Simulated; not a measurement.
# C₃H₉GaGe: one molecule under many settings

How do the results and run time of C₃H₉GaGe respond when the settings are drawn wide?

Computed with an electronic-structure code, Gaussian basis. Level: the settings change from run to run.

## 1. The geometry

An earlier PBE0-D4 in a triple-zeta def2 set relaxation fixed the geometry.

SMILES `[GaH2][CH]1C[CH2][GeH2]1`, 14 atoms, charge 0, spin multiplicity 1.

Atoms are counted from 1 here; the program's logs count them from 0.

Bond lengths: Ga1–C2 1.953 Å, Ga1–H6 1.572 Å, Ga1–H7 1.575 Å, C2–C3 1.554 Å, C2–Ge5 1.995 Å, C2–H8 1.091 Å, C3–C4 1.545 Å, C3–H9 1.095 Å, C3–H10 1.094 Å, C4–Ge5 1.969 Å, C4–H11 1.092 Å, C4–H12 1.089 Å, Ge5–H13 1.541 Å, Ge5–H14 1.546 Å. Angles: C2–Ga1–H6 120.0°, C2–Ga1–H7 119.6°, H6–Ga1–H7 120.3°, Ga1–C2–C3 118.5°, Ga1–C2–Ge5 108.4°, Ga1–C2–H8 110.5°, C3–C2–Ge5 87.4°, C3–C2–H8 115.6°, Ge5–C2–H8 114.4°, C2–C3–C4 102.9°, C2–C3–H9 114.7°, C2–C3–H10 109.6°, C4–C3–H9 113.4°, C4–C3–H10 109.5°, H9–C3–H10 106.7°, C3–C4–Ge5 88.5°, C3–C4–H11 111.9°, C3–C4–H12 116.2° and more.

## 2. wB97X/def2-SVPD

Set apart from the defaults: the search for lower states set to full.

File in.yaml:

```yaml
crystal:
  periodic: [false, false, false]
  atoms:
    - {symbol: Ga, position_ang: [-1.573250, 0.163810, 1.536935]}
    - {symbol: C, position_ang: [0.182456, 0.528016, 0.763371]}
    - {symbol: C, position_ang: [1.056095, -0.673770, 0.309030]}
    - {symbol: C, position_ang: [0.617425, -0.884865, -1.157615]}
    - {symbol: Ge, position_ang: [-0.057209, 0.965291, -1.167968]}
    - {symbol: H, position_ang: [-2.355386, 1.305220, 2.282124]}
    - {symbol: H, position_ang: [-2.230987, -1.254215, 1.341315]}
    - {symbol: H, position_ang: [0.701333, 1.296276, 1.338643]}
    - {symbol: H, position_ang: [0.954611, -1.572498, 0.926457]}
    - {symbol: H, position_ang: [2.112989, -0.391193, 0.336889]}
    - {symbol: H, position_ang: [-0.221947, -1.579273, -1.235399]}
    - {symbol: H, position_ang: [1.396155, -1.194786, -1.852301]}
    - {symbol: H, position_ang: [0.894879, 2.050808, -1.707444]}
    - {symbol: H, position_ang: [-1.477173, 1.241159, -1.714058]}
basis:
  gaussian: {orbitals: def2-SVPD}
hamiltonian: {xc: {name: wB97X}}
scf: {lower_state_search: full}
```

Run with:

```
$ dft run in.yaml --threads 2 --pin off --events-out ev --progress --plain --max-ram 22528MiB --backend cpu
```

Log:

```text
Functional definition: wB97X
  name "wB97X"
  cite "Chai & Head-Gordon, J. Chem. Phys. 128, 084106 (2008) doi:10.1063/1.2834918"
  cite "Becke, J. Chem. Phys. 107, 8554 (1997) doi:10.1063/1.475007"
  parameter omega = 0.3/bohr
  parameter cx = 0.157706
  parameter cx1 = 0.726479
  parameter cx2 = 1.04760
  parameter cx3 = -5.70635
  parameter cx4 = 13.2794
  parameter css1 = -4.33879
  parameter css2 = 18.2308
  parameter css3 = -31.7430
  parameter css4 = 17.2901
  parameter cos1 = 2.37031
  parameter cos2 = -11.3995
  parameter cos3 = 6.58405
  parameter cos4 = -3.78132
  # The coefficients of nought are those of the uniform gas.
  exchange = spin_sum(e_x_unif_sr(omega)*poly(b97_u_x, 1 - cx, cx1, cx2, cx3, cx4)) + cx*exact_x_sr(omega)
      + exact_x_lr(omega)
  correlation = spin_sum(e_c_pw_same_spin*poly(b97_u_same, 1, css1, css2, css3, css4))
      + integral(e_c_pw_opposite_spin*poly(b97_u_opposite, 1, cos1, cos2, cos3, cos4))
1953 factors; their error is unknown
680 factors; integrals over basis functions are off by at most 6.0e-6 eV
mean field evaluation 1: about -112133.5043 eV, gradient 4.8e1 eV
mean field evaluation 2: about -112134.1073 eV, gradient 4.6e1 eV
mean field evaluation 4: about -112138.3931 eV, gradient 1.6e0 eV
mean field evaluation 8: about -112138.5914 eV, gradient 6.8e-2 eV
mean field evaluation 16: about -112138.5914 eV, gradient 3.8e-5 eV
mean field -112138.59143045 eV, -4121.0172248017 hartree, gradient 1.2e-5 eV, S^2 0.000000; 0 other end points of the search recorded, 0 dependent functions left out
reference -112138.59138453 eV, -4121.0172231142 hartree; 45, 45 occupied and 163, 163 virtual orbitals, 1953 factors
Total energy: -112138.59138453 eV, -4121.0172231142 hartree
```

Wall time 16 s (2 threads of AMD EPYC 7R13, shared host).

## 3. wB97X-V/ANO-RCC-VTZP

This run has density fitting with cc-pVTZ-jkfit.

in.yaml, as its differences from that of step 2:

```diff
@@ -18,4 +18,3 @@
 basis:
-  gaussian: {orbitals: def2-SVPD}
-hamiltonian: {xc: {name: wB97X}}
-scf: {lower_state_search: full}
+  gaussian: {orbitals: ANO-RCC-VTZP, fitting: {mean_field: cc-pVTZ-jkfit}}
+hamiltonian: {xc: {name: wB97X-V}}
```

Run with:

```
$ dft run in.yaml --threads 2 --pin off --events-out ev --progress --plain --max-ram 22528MiB --backend cuda --devices 0, --max-vram 18GiB
```

Log:

```text
Functional definition: wB97X-V
  name "wB97X-V"
  cite "Mardirossian & Head-Gordon, Phys. Chem. Chem. Phys. 16, 9904 (2014) doi:10.1039/C3CP54374A"
  cite "Becke, J. Chem. Phys. 107, 8554 (1997) doi:10.1063/1.475007"
  cite "Vydrov & Van Voorhis, J. Chem. Phys. 133, 244103 (2010) doi:10.1063/1.3521275"
  parameter omega = 0.3/bohr
  parameter cx = 0.167
  parameter cx1 = 0.603
  parameter cx2 = 1.194
  parameter css0 = 0.556
  parameter css1 = -0.257
  parameter cos0 = 1.219
  parameter cos1 = -1.850
  parameter b = 6.0
  parameter c = 0.01
  exchange = spin_sum(e_x_unif_sr(omega)*poly(b97_u_x, 1 - cx, cx1, cx2)) + cx*exact_x_sr(omega) + exact_x_lr(omega)
  correlation = spin_sum(e_c_pw_same_spin*poly(b97_u_same, css0, css1))
      + integral(e_c_pw_opposite_spin*poly(b97_u_opposite, cos0, cos1)) + vv10(b, c)
921 factors; integrals over basis functions are off by at most 5.0e-1 eV
921 factors; integrals over basis functions are off by at most 1.2e-3 eV
mean field evaluation 1: about -113250.6637 eV, gradient 5.5e1 eV
mean field evaluation 2: about -113250.9928 eV, gradient 5.9e1 eV
mean field evaluation 4: about -113257.0244 eV, gradient 3.5e0 eV
mean field evaluation 8: about -113257.0514 eV, gradient 1.0e-1 eV
mean field evaluation 16: about -113257.0514 eV, gradient 5.8e-5 eV
mean field -113257.05142907 eV, -4162.1198716315 hartree, gradient 1.5e-5 eV, S^2 0.000000; 0 other end points of the search recorded, 0 dependent functions left out
reference -113257.05142482 eV, -4162.1198714755 hartree; 45, 45 occupied and 257, 257 virtual orbitals, 921 factors
Total energy: -113257.05142482 eV, -4162.1198714755 hartree
Relativity: scalar
```

It took 4.7 s on 1 × H100 (card shared with other runs) with 2 threads of AMD EPYC 7R13, shared host; peak host memory 0.94 GiB.

## 4. revPBE/cc-pVDZ

This run has density fitting with def2-universal-jkfit, the search for lower states set to light.

in.yaml, as its differences from that of step 3:

```diff
@@ -18,3 +18,4 @@
 basis:
-  gaussian: {orbitals: ANO-RCC-VTZP, fitting: {mean_field: cc-pVTZ-jkfit}}
-hamiltonian: {xc: {name: wB97X-V}}
+  gaussian: {orbitals: cc-pVDZ, fitting: {mean_field: def2-universal-jkfit}}
+hamiltonian: {xc: {name: revPBE}}
+scf: {lower_state_search: light}
```

Run with:

```
$ dft run in.yaml --threads 2 --pin off --events-out ev --progress --plain --max-ram 22528MiB --backend cpu
```

Log:

```text
Functional definition: revPBE
  name "revPBE"
  cite "Zhang & Yang, Phys. Rev. Lett. 80, 890 (1998) doi:10.1103/PhysRevLett.80.890"
  cite "Perdew, Burke & Ernzerhof, Phys. Rev. Lett. 77, 3865 (1996) doi:10.1103/PhysRevLett.77.3865"
  parameter kappa = 1.245
  parameter beta = 0.06672455060314922
  exchange = pbe_x(kappa = kappa, mu = beta*pi^2/3)
  correlation = pbe_c(beta = beta)
919 factors; integrals over basis functions are off by at most 3.6e-1 eV
mean field evaluation 1: about -112127.5371 eV, gradient 7.3e1 eV
mean field evaluation 2: about -112023.5284 eV, gradient 1.7e2 eV
mean field evaluation 4: about -112141.4452 eV, gradient 1.1e1 eV
mean field evaluation 8: about -112141.7549 eV, gradient 2.6e-1 eV
mean field evaluation 16: about -112141.7551 eV, gradient 8.0e-5 eV
mean field -112141.75505142 eV, -4121.1334857280 hartree, gradient 8.0e-5 eV, S^2 0.000000; 0 other end points of the search recorded, 0 dependent functions left out
reference -112141.75510981 eV, -4121.1334878738 hartree; 45, 45 occupied and 96, 96 virtual orbitals, 919 factors
Total energy: -112141.75510981 eV, -4121.1334878738 hartree
```

Run time: 2.4 s. Hardware: 2 threads of AMD EPYC 7R13, shared host.

## 5. wPBEh/cc-pVDZ

in.yaml, as its differences from that of step 4:

```diff
@@ -18,4 +18,4 @@
 basis:
-  gaussian: {orbitals: cc-pVDZ, fitting: {mean_field: def2-universal-jkfit}}
-hamiltonian: {xc: {name: revPBE}}
-scf: {lower_state_search: light}
+  gaussian: {orbitals: cc-pVDZ}
+hamiltonian: {xc: {name: wPBEh}}
+output: {forces: true}
```

The command is unchanged.

Log:

```text
Functional definition: wPBEh
  name "wPBEh"
  cite "Heyd, Scuseria & Ernzerhof, J. Chem. Phys. 118, 8207 (2003) doi:10.1063/1.1564060"
  cite "Krukau, Vydrov, Izmaylov & Scuseria, J. Chem. Phys. 125, 224106 (2006) doi:10.1063/1.2404663"
  cite "Heyd & Scuseria, J. Chem. Phys. 120, 7274 (2004) doi:10.1063/1.1668634"
  cite "Ernzerhof & Perdew, J. Chem. Phys. 109, 3313 (1998) doi:10.1063/1.476928"
  cite "Perdew, Burke & Ernzerhof, Phys. Rev. Lett. 77, 3865 (1996) doi:10.1103/PhysRevLett.77.3865"
  parent pbe
  parameter a = 0.25
  parameter omega = 0.11/bohr
  exchange = wpbe_x - a*pbe_x_sr(omega) + a*exact_x_sr(omega)
  correlation = pbe_c
1428 factors; integrals over basis functions are off by at most 1.2e-3 eV
118 factors; integrals over basis functions are off by at most 2.7e-7 eV
mean field evaluation 1: about -112123.1788 eV, gradient 6.1e1 eV
mean field evaluation 2: about -112103.3060 eV, gradient 1.0e2 eV
mean field evaluation 4: about -112132.9483 eV, gradient 4.5e0 eV
mean field evaluation 8: about -112133.1275 eV, gradient 4.7e-1 eV
mean field evaluation 16: about -112133.1282 eV, gradient 1.3e-4 eV
mean field -112133.12821121 eV, -4120.8164551976 hartree, gradient 1.7e-5 eV, S^2 0.000000; 0 other end points of the search recorded, 0 dependent functions left out
the calculation of the forces begins
reference -112133.12825880 eV, -4120.8164569467 hartree; 45, 45 occupied and 96, 96 virtual orbitals, 1428 factors
Total energy: -112133.12825880 eV, -4120.8164569467 hartree
Atom 0 at    -1.573250     0.163810     1.536935 Å, force    -0.071402    -0.017964     0.053846 eV/Å
Atom 1 at     0.182456     0.528016     0.763371 Å, force    -0.071542    -0.178838    -0.058631 eV/Å
Atom 2 at     1.056095    -0.673770     0.309030 Å, force    -0.146347     0.045088    -0.085997 eV/Å
Atom 3 at     0.617425    -0.884865    -1.157615 Å, force     0.039185     0.176982     0.184833 eV/Å
Atom 4 at    -0.057209     0.965291    -1.167968 Å, force    -0.095733     0.129542    -0.157000 eV/Å
Atom 5 at    -2.355386     1.305220     2.282124 Å, force    -0.023689     0.027985     0.018050 eV/Å
Atom 6 at    -2.230987    -1.254215     1.341315 Å, force    -0.024210    -0.030202    -0.001672 eV/Å
Atom 7 at     0.701333     1.296276     1.338643 Å, force     0.147215     0.239578     0.167653 eV/Å
Atom 8 at     0.954611    -1.572498     0.926457 Å, force    -0.017571    -0.251240     0.179420 eV/Å
Atom 9 at     2.112989    -0.391193     0.336889 Å, force     0.287217     0.070659     0.011766 eV/Å
Atom 10 at    -0.221947    -1.579273    -1.235399 Å, force    -0.248375    -0.187549    -0.036251 eV/Å
Atom 11 at     1.396155    -1.194786    -1.852301 Å, force     0.233532    -0.089086    -0.222005 eV/Å
Atom 12 at     0.894879     2.050808    -1.707444 Å, force     0.053668     0.054286    -0.022335 eV/Å
Atom 13 at    -1.477173     1.241159    -1.714058 Å, force    -0.061948     0.010758    -0.031677 eV/Å
Dipole moment:     0.223141    -0.030273    -0.056635 e Å
```

Run time: 7 s. Hardware: 2 threads of AMD EPYC 7R13, shared host.

Largest force 0.334 eV/Å, dipole 1.12 D.

## 6. B2GP-PLYP/def2-SVPD

This run has high accuracy.

in.yaml, as its differences from that of step 5:

```diff
@@ -18,4 +18,4 @@
 basis:
-  gaussian: {orbitals: cc-pVDZ}
-hamiltonian: {xc: {name: wPBEh}}
-output: {forces: true}
+  gaussian: {orbitals: def2-SVPD}
+hamiltonian: {xc: {name: B2GP-PLYP}}
+accuracy: high
```

Launched as before.

Log:

```text
Functional definition: B2GP-PLYP
  name "B2GP-PLYP"
  cite "Karton, Tarnopolsky, Lamère, Schatz & Martin, J. Phys. Chem. A 112, 12868 (2008) doi:10.1021/jp801805p"
  cite "Becke, Phys. Rev. A 38, 3098 (1988) doi:10.1103/PhysRevA.38.3098"
  cite "Lee, Yang & Parr, Phys. Rev. B 37, 785 (1988) doi:10.1103/PhysRevB.37.785"
  parameter a = 0.65
  parameter c = 0.36
  exchange = (1 - a)*b88_x + a*exact_x
  correlation = (1 - c)*lyp_c + c*(mp2_os + mp2_ss)
4180 factors; integrals over basis functions are off by at most 4.5e-9 eV
mean field evaluation 1: about -112089.2787 eV, gradient 4.4e1 eV
mean field evaluation 2: about -112089.3279 eV, gradient 4.4e1 eV
mean field evaluation 4: about -112094.0684 eV, gradient 3.4e0 eV
mean field evaluation 8: about -112094.1051 eV, gradient 5.3e-2 eV
mean field evaluation 16: about -112094.1051 eV, gradient 4.4e-5 eV
mean field -112094.10510588 eV, -4119.3823825275 hartree, gradient 3.9e-8 eV, S^2 0.000000; 0 other end points of the search recorded, 0 dependent functions left out
21 core orbitals not correlated: weight in the atoms' cores, before any rotation towards them, 1.000 or more for the frozen orbitals, at most 0.000 for the correlated occupied ones
reference -112094.10513180 eV, -4119.3823834801 hartree; 24, 24 occupied and 163, 163 virtual orbitals, 4180 factors
second order -28.64088581 eV of doubles, -0.00000000 eV of singles
Total energy: -112104.41585069 eV, -4119.7612954106 hartree
```

Wall time 32 s (2 threads of AMD EPYC 7R13, shared host); peak memory 1.6 GiB.

## 7. wB97X-V/ANO-RCC-VTZP

This run has charge -1, multiplicity 2, high accuracy.

in.yaml, as its differences from that of step 6:

```diff
@@ -18,4 +18,6 @@
 basis:
-  gaussian: {orbitals: def2-SVPD}
-hamiltonian: {xc: {name: B2GP-PLYP}}
+  gaussian: {orbitals: ANO-RCC-VTZP}
+total_charge: -1
+magnetization: {spin_polarized: true, initial_magnetization: 1}
+hamiltonian: {xc: {name: wB97X-V}}
 accuracy: high
```

Run with:

```
$ dft run in.yaml --threads 2 --pin off --events-out ev --progress --plain --max-ram 22528MiB --backend cuda --devices 0, --max-vram 18GiB
```

Log:

```text
Functional definition: wB97X-V
  name "wB97X-V"
  cite "Mardirossian & Head-Gordon, Phys. Chem. Chem. Phys. 16, 9904 (2014) doi:10.1039/C3CP54374A"
  cite "Becke, J. Chem. Phys. 107, 8554 (1997) doi:10.1063/1.475007"
  cite "Vydrov & Van Voorhis, J. Chem. Phys. 133, 244103 (2010) doi:10.1063/1.3521275"
  parameter omega = 0.3/bohr
  parameter cx = 0.167
  parameter cx1 = 0.603
  parameter cx2 = 1.194
  parameter css0 = 0.556
  parameter css1 = -0.257
  parameter cos0 = 1.219
  parameter cos1 = -1.850
  parameter b = 6.0
  parameter c = 0.01
  exchange = spin_sum(e_x_unif_sr(omega)*poly(b97_u_x, 1 - cx, cx1, cx2)) + cx*exact_x_sr(omega) + exact_x_lr(omega)
  correlation = spin_sum(e_c_pw_same_spin*poly(b97_u_same, css0, css1))
      + integral(e_c_pw_opposite_spin*poly(b97_u_opposite, cos0, cos1)) + vv10(b, c)
5804 factors; integrals over basis functions are off by at most 4.1e-9 eV
821 factors; integrals over basis functions are off by at most 1.9e-9 eV
mean field evaluation 1: about -113254.0043 eV, gradient 2.6e1 eV
mean field evaluation 2: about -113254.8927 eV, gradient 2.9e1 eV
mean field evaluation 4: about -113256.5337 eV, gradient 1.7e0 eV
mean field evaluation 8: about -113256.6587 eV, gradient 2.3e-1 eV
mean field evaluation 16: about -113256.6626 eV, gradient 5.7e-3 eV
mean field evaluation 32: about -113256.6626 eV, gradient 2.2e-5 eV
mean field -113256.66259495 eV, -4162.1055822413 hartree, gradient 7.0e-8 eV, S^2 0.753527; 4 other end points of the search recorded, 0 dependent functions left out
reference -113256.66259505 eV, -4162.1055822450 hartree; 46, 45 occupied and 256, 257 virtual orbitals, 5804 factors
Total energy: -113256.66259505 eV, -4162.1055822450 hartree
Relativity: scalar
```

It took 88 s on 1 × H100 (card shared with other runs) with 2 threads of AMD EPYC 7R13, shared host; peak host memory 2.2 GiB.

⟨S²⟩ 0.754.

## 8. BHLYP/cc-pVTZ-DK

This run has atoms shaken by 0.15 Å, D3(BJ) dispersion, the search for lower states set to off.

File in.yaml:

```yaml
crystal:
  periodic: [false, false, false]
  atoms:
    - {symbol: Ga, position_ang: [-1.419392, 0.101207, 1.543161]}
    - {symbol: C, position_ang: [0.228711, 0.469307, 0.983135]}
    - {symbol: C, position_ang: [1.249194, -0.854989, 0.506835]}
    - {symbol: C, position_ang: [0.326860, -0.844936, -1.083003]}
    - {symbol: Ge, position_ang: [-0.144339, 0.971621, -1.136180]}
    - {symbol: H, position_ang: [-2.401181, 1.220072, 2.146293]}
    - {symbol: H, position_ang: [-2.423321, -1.312837, 1.286040]}
    - {symbol: H, position_ang: [0.831210, 1.339755, 1.407233]}
    - {symbol: H, position_ang: [0.952893, -1.586770, 0.877233]}
    - {symbol: H, position_ang: [2.449992, -0.225668, 0.149238]}
    - {symbol: H, position_ang: [-0.502781, -1.635915, -1.197046]}
    - {symbol: H, position_ang: [1.267950, -1.039102, -1.729259]}
    - {symbol: H, position_ang: [0.766488, 2.137063, -1.827641]}
    - {symbol: H, position_ang: [-1.528292, 1.072935, -1.855395]}
basis:
  gaussian: {orbitals: cc-pVTZ-DK}
hamiltonian: {xc: {name: BHLYP}, dispersion: d3bj}
scf: {lower_state_search: off}
output: {forces: true}
```

The command is unchanged.

Log:

```text
Functional definition: BHLYP
  name "BHLYP"
  cite "Becke, J. Chem. Phys. 98, 1372 (1993) doi:10.1063/1.464304"
  cite "Becke, Phys. Rev. A 38, 3098 (1988) doi:10.1103/PhysRevA.38.3098"
  cite "Lee, Yang & Parr, Phys. Rev. B 37, 785 (1988) doi:10.1103/PhysRevB.37.785"
  parameter a = 0.5
  exchange = (1 - a)*b88_x + a*exact_x
  correlation = lyp_c
these checks for a lower state are left out or cut short: stability, starts, cluster_reference, orbital_swaps, neighbouring_geometries, increment
2014 factors; their error is unknown
mean field evaluation 1: about -113248.1281 eV, gradient 5.4e1 eV
mean field evaluation 2: about -113244.2843 eV, gradient 6.5e1 eV
mean field evaluation 4: about -113255.1815 eV, gradient 3.5e0 eV
mean field evaluation 8: about -113255.2104 eV, gradient 6.0e-2 eV
mean field evaluation 16: about -113256.1967 eV, gradient 7.8e-4 eV
mean field -113256.19666219 eV, -4162.0884595280 hartree, gradient 8.9e-6 eV, S^2 0.000000; 0 other end points of the search recorded, 0 dependent functions left out
the calculation of the forces begins
reference -113256.19688800 eV, -4162.0884678266 hartree; 45, 45 occupied and 257, 257 virtual orbitals, 2014 factors
Total energy: -113256.73664482 eV, -4162.1083035239 hartree
Relativity: scalar
Atom 0 at    -1.419392     0.101207     1.543161 Å, force    -5.018430    -1.126066     1.232473 eV/Å
Atom 1 at     0.228711     0.469307     0.983135 Å, force     5.619743     0.924980    -1.648075 eV/Å
Atom 2 at     1.249194    -0.854989     0.506835 Å, force     1.741880    17.772830   -10.462117 eV/Å
Atom 3 at     0.326860    -0.844936    -1.083003 Å, force     4.670473    -3.222537    -0.037667 eV/Å
Atom 4 at    -0.144339     0.971621    -1.136180 Å, force    -0.252362     1.030860     0.678844 eV/Å
Atom 5 at    -2.401181     1.220072     2.146293 Å, force     0.517017    -0.287262    -0.128436 eV/Å
Atom 6 at    -2.423321    -1.312837     1.286040 Å, force     1.443102     1.271620     0.162034 eV/Å
Atom 7 at     0.831210     1.339755     1.407233 Å, force    -1.207690    -1.435437    -0.271424 eV/Å
Atom 8 at     0.952893    -1.586770     0.877233 Å, force    -2.709796   -11.897123     6.565636 eV/Å
Atom 9 at     2.449992    -0.225668     0.149238 Å, force    -3.794077    -3.214784     1.767703 eV/Å
Atom 10 at    -0.502781    -1.635915    -1.197046 Å, force     1.692769     1.437472     0.327982 eV/Å
Atom 11 at     1.267950    -1.039102    -1.729259 Å, force    -2.382053    -0.311482     0.309309 eV/Å
Atom 12 at     0.766488     2.137063    -1.827641 Å, force    -0.612746    -1.264747     0.864946 eV/Å
Atom 13 at    -1.528292     1.072935    -1.855395 Å, force     0.292171     0.321675     0.638794 eV/Å
Dipole moment:     0.512526     0.032286    -0.205593 e Å
Checks for a lower state left out: stability, starts, cluster_reference, orbital_swaps, neighbouring_geometries, increment
```

Run time: 2.3 s. Hardware: 1 × H100 (card shared with other runs) with 2 threads of AMD EPYC 7R13, shared host; peak host memory 0.97 GiB.

Largest force 20.697 eV/Å, dipole 2.66 D.

[end of part 1 of 2]
